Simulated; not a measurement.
# CH₃BrSSi: Born-Oppenheimer dynamics

Aim: follow CH₃BrSSi for 30 steps with a Langevin thermostat (700 K) and see how far bonds stretch and how energy moves between motion and potential.

Method: PBE/def2-SVP; program: unnamed code, Gaussian basis.

## (1) The geometry

The geometry comes from an earlier relaxation with PBE0-D4 in a triple-zeta def2 set; it is a stationary point, not always the lowest conformer.

SMILES `S=C[SiH2]Br`, 7 atoms, charge 0, spin multiplicity 1.

Atoms are counted from 1 here; the program's logs count them from 0.

Bond lengths: S1–C2 1.609 Å, C2–Si3 1.877 Å, C2–H5 1.092 Å, Si3–Br4 2.224 Å, Si3–H6 1.479 Å, Si3–H7 1.479 Å. Angles: S1–C2–Si3 117.0°, S1–C2–H5 120.9°, Si3–C2–H5 122.1°, C2–Si3–Br4 110.4°, C2–Si3–H6 109.1°, C2–Si3–H7 109.1°, Br4–Si3–H6 108.5°, Br4–Si3–H7 108.4°, H6–Si3–H7 111.3°.

Geometry (Å):

```xyz
7

S    -2.0114    1.2295    0.0635
C    -0.8765    0.3255   -0.6321
Si    0.5692   -0.2023    0.4425
Br    1.9795   -1.4675   -0.7229
H    -0.9533    0.0398   -1.6838
H     0.0606   -0.9948    1.5829
H     1.2933    1.0020    0.9042
```

## (2) The run

in.yaml reads:

```yaml
crystal:
  periodic: [false, false, false]
  atoms:
    - {symbol: S, position_ang: [-2.011412, 1.229488, 0.063479]}
    - {symbol: C, position_ang: [-0.876511, 0.325475, -0.632101]}
    - {symbol: Si, position_ang: [0.569167, -0.202346, 0.442498]}
    - {symbol: Br, position_ang: [1.979507, -1.467543, -0.722865]}
    - {symbol: H, position_ang: [-0.953348, 0.039765, -1.683762]}
    - {symbol: H, position_ang: [0.060552, -0.994803, 1.582867]}
    - {symbol: H, position_ang: [1.293344, 1.001967, 0.904186]}
basis:
  gaussian: {orbitals: def2-SVP}
hamiltonian: {xc: {name: PBE}}
md: {timestep: 0.5 fs, n_steps: 30, ensemble: nvt_langevin, temperature: 700, initial_velocities: maxwell_boltzmann, friction: 0.01, seed: 18}
```

The run is started by

```console
$ dft run in.yaml --threads 2 --pin off --events-out ev --progress --plain --max-ram 4352MiB
```

What it wrote, cut to the lines that bear on the results:

```text
Functional definition: PBE
  name "PBE"
  cite "Perdew, Burke & Ernzerhof, Phys. Rev. Lett. 77, 3865 (1996) doi:10.1103/PhysRevLett.77.3865"
  parent pbe
[...]
1078 factors; their error is unknown
[...]
mean field -89809.54779100 eV, -3300.4400062213 hartree, gradient 2.2e-5 eV, S^2 0.000000; 0 other end points of the search recorded, 0 dependent functions left out
[...]
reference -89809.54782122 eV, -3300.4400073320 hartree; 37, 37 occupied and 60, 60 virtual orbitals, 1078 factors
md step     0: t =     0.00 fs  T =   600.0 K  F+E_penalty+E_count = -89809.54779100 eV  E_kin = 0.542892 eV  (27 SCF iters)
[...]
md step     7: t =     3.50 fs  T =   432.0 K  F+E_penalty+E_count = -89809.43885618 eV  E_kin = 0.390911 eV  (30 SCF iters)
[...]
md step    14: t =     7.00 fs  T =   375.0 K  F+E_penalty+E_count = -89809.32609587 eV  E_kin = 0.339330 eV  (29 SCF iters)
[...]
md step    21: t =    10.50 fs  T =   430.4 K  F+E_penalty+E_count = -89809.38487308 eV  E_kin = 0.389433 eV  (31 SCF iters)
[...]
md step    28: t =    14.00 fs  T =   517.4 K  F+E_penalty+E_count = -89809.36680883 eV  E_kin = 0.468153 eV  (31 SCF iters)
[...]
md step    29: t =    14.50 fs  T =   498.5 K  F+E_penalty+E_count = -89809.38730504 eV  E_kin = 0.451019 eV  (31 SCF iters)
[...]
md step    30: t =    15.00 fs  T =   520.4 K  F+E_penalty+E_count = -89809.39497883 eV  E_kin = 0.470835 eV  (41 SCF iters)
Total energy: -89809.39500917 eV, -3300.4343915925 hartree
Atom 0 at    -2.012439     1.261256     0.014489 Å, force     0.712682    -0.423680    -0.589950 eV/Å
Atom 1 at    -0.783107     0.414990    -0.720077 Å, force    -0.724202     0.098155     1.313145 eV/Å
Atom 2 at     0.541439    -0.318430     0.474135 Å, force    -0.390249     1.406984    -0.412431 eV/Å
Atom 3 at     1.967122    -1.432622    -0.703796 Å, force     1.009757    -1.113536    -0.885505 eV/Å
Atom 4 at    -0.758715     0.239069    -1.816325 Å, force     0.049524     0.085639    -0.061924 eV/Å
Atom 5 at     0.046048    -1.103199     1.601426 Å, force    -0.523138    -0.411712     0.408796 eV/Å
Atom 6 at     1.382877     0.792787     0.995520 Å, force    -0.134374     0.358150     0.227869 eV/Å
Dipole moment:    -0.037109    -0.030219    -0.017855 e Å
```

It took 50 s on 2 threads of Arm Neoverse V1, shared host.

## (3) The trajectory

Every 2 steps, with energies from the start:

```
time (fs)  T (K)  potential (meV)  C2–H5 (Å)
      0.0    600              0.0      1.092
      1.0    572             49.0      1.069
      2.0    465             91.1      1.064
      3.0    415            105.3      1.077
      4.0    432            117.8      1.104
      5.0    387            151.4      1.132
      6.0    348            197.3      1.158
      7.0    375            221.7      1.172
      8.0    386            210.1      1.170
      9.0    432            174.5      1.148
     10.0    438            156.7      1.114
     11.0    428            182.0      1.075
     12.0    426            230.5      1.049
     13.0    486            228.9      1.048
     14.0    517            181.0      1.072
     15.0    520            152.8      1.111
```

Positions (Å) and forces (eV/Å) at 15.0 fs:

```xyz
7

S    -2.012    1.261    0.014    0.713   -0.424   -0.590
C    -0.783    0.415   -0.720   -0.724    0.098    1.313
Si    0.541   -0.318    0.474   -0.390    1.407   -0.412
Br    1.967   -1.433   -0.704    1.010   -1.114   -0.886
H    -0.759    0.239   -1.816    0.050    0.086   -0.062
H     0.046   -1.103    1.601   -0.523   -0.412    0.409
H     1.383    0.793    0.996   -0.134    0.358    0.228
```

## (4) Outcome

| quantity | value |
| --- | --- |
| length | 30 steps of 0.5 fs |
| temperature, first and last frame | 600, 520 K |
| temperature, second half | mean 444 K, from 379 to 520 K |
| swing of the potential | 239 meV |
| range of C2–H5 | 1.045 to 1.174 Å |

What this shows: The temperature starts at 600 K and ranges from 348 to 601 K; in so small a system it swings widely. The first value differs from the one set because the log counts other degrees of freedom than the draw of velocities did. C2–H5 swings most, by 0.13 Å; no bond breaks. A run of 15 fs gives no averages.
